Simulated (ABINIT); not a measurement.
Wanted: an ASE script for an ABINIT 10.8.3 (patched build) run.

| Property | Result |
| --- | --- |
| Task | single point |
| Functional | PBE |
| Potentials or basis | JTH PAW PBE v2.0 |
| Cutoff | 680 eV |
| k mesh | 9 × 9 × 9 |
| Occupations | fermi-dirac, width 0.05 eV |
| Spin | collinear spin, ferromagnetic start |
| Starting moments | [3.0, 0.0] μB |
| Fine-grid cutoff | 1278.94 eV |

Crystal: ErH.

```
Er H
1.0
     0.00000    2.43585    2.43585
     2.43585    0.00000    2.43585
     2.43585    2.43585    0.00000
Er H
1 1
Cartesian
  0.0000 0.0000 0.0000
  2.4358 2.4358 2.4358
```

The cell comes from a database or a generator and needn't be the stable form of this composition.

One way to write it, as run:

run.py

```python
import json, os
import numpy as np
from ase.units import GPa
from ase.calculators.abinit import Abinit, AbinitProfile
from ase import Atoms

atoms = Atoms(['Er', 'H'],
              cell=[[0.0, 2.43585, 2.43585], [2.43585, 0.0, 2.43585], [2.43585, 2.43585, 0.0]],
              scaled_positions=[[0.0, 0.0, 0.0], [0.5, 0.5, 0.5]],
              pbc=True)
atoms.set_initial_magnetic_moments([3.0, 0.0])

profile = AbinitProfile(command='abinit', pp_paths=[os.path.abspath('pseudos')])
params = dict(
    pps='pawxml', xc='PBE',
    ecut=680.2847,
    pawecutdg=1278.9352,
    pawxcdev=0,
    kptopt=1,
    ngkpt=[9, 9, 9],
    nshiftk=1,
    shiftk=[0.0, 0.0, 0.0],
    ixc=11,
    nband=20,
    occopt=3,
    tsmear=0.05,
    nstep=100,
    tolvrs=1e-09,
    prtwf=0,
    prtden=0,
)

atoms.calc = Abinit(profile=profile, directory='run', **params)
energy = atoms.get_potential_energy()
forces = atoms.get_forces()
stress = atoms.get_stress()
print(f'energy {energy:.6f} eV')
print('forces (eV/A)')
print(np.round(forces, 5))
print('stress (GPa, Voigt, tension positive)', np.round(stress / GPa, 4))
json.dump(dict(energy=energy, forces=forces.tolist(), stress=stress.tolist(), cell=atoms.cell.tolist(), frac=atoms.get_scaled_positions(wrap=False).tolist()), open('results.json', 'w'))
```

Potentials or basis: JTH PAW PBE v2.0.

Launch:

```sh
$ python run.py
```

It gave:

```
Pressure                                              : 2.4 GPa
Band gap on the k mesh                                : none (metal or under the smearing width)
Net moment                                            : 0.23 μB per cell
Site moments                                          : Er +0.09; H -0.00 μB
Valence electrons inside the program's atomic spheres : Er 19.90; H 0.43
```

Caveat: the magnetic or orbital state may not be the lowest; spin-orbit coupling is left out, which moves the levels of the heavy elements; without U or exact exchange the f levels are misplaced, which can close gaps and shift moments and volumes.

Wall time 3.1 min on 1 thread of Arm Neoverse V2 (shared host), peak memory 0.19 GiB.
